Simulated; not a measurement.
# TaTi3: the cost of one run

Computed with an electronic-structure code (DFT PBE, scalar-relativistic, plane waves, PAW, unless a step's input says otherwise).

## (1) The structure to begin with

Symmetry: Fm-3m, No. 225, cubic system. Conventional cell: a = 6.533 Å, b = 6.533 Å, c = 6.533 Å, α = 90.00°, β = 90.00°, γ = 90.00°. Around Ti (site symmetry -43m) lie 4 Ti at 2.83 Å and 4 Ta at 2.83 Å. Around Ti (site symmetry m-3m) lie 8 Ti at 2.83 Å. Around Ta (site symmetry m-3m) lie 8 Ti at 2.83 Å.

Coordinates:

```xyz
4
Lattice="0.0000 3.2665 3.2665 3.2665 0.0000 3.2665 3.2665 3.2665 0.0000" Properties=species:S:1:pos:R:3 pbc="T T T"
Ti    1.6333    1.6333    1.6333
Ti    4.8998    4.8998    4.8998
Ti    3.2665    3.2665    3.2665
Ta    0.0000    0.0000    0.0000
```

The structure comes from the Materials Project (structure only).

## (2) Self-consistent density

The input, input.yaml:

```yaml
crystal:
  lattice:
    - [0.0, 3.266528, 3.266528]
    - [3.266528, 0.0, 3.266528]
    - [3.266528, 3.266528, 0.0]
  atoms:
    - { symbol: Ti, position: [0.25, 0.25, 0.25] }
    - { symbol: Ti, position: [0.75, 0.75, 0.75] }
    - { symbol: Ti, position: [0.5, 0.5, 0.5] }
    - { symbol: Ta, position: [0.0, 0.0, 0.0] }
basis:
  ecutwfc: 420
  fft_grid_basis: typed
kpoints:
  mp_grid: { grid: [10, 10, 10] }
hamiltonian:
  xc: pbe
  pseudopotentials: { kind: paw }
scf:
  occupations: { method: gaussian, width: 0.05 }
output:
  forces: true
  stress: true
  eigenvalues: true
  bader: true
  write_density: true
  volumetric_format: npy
  elf: true
```

Launch:

```
dft run input.yaml --threads 1 --pin off --max-ram 2560MiB --backend cpu --events-out ev --progress --plain --runs-dir out
```

Q: Estimate wall time and peak memory on 1 thread of Arm Neoverse N1, shared host.

About 52 s, with a peak of 0.38 GiB.
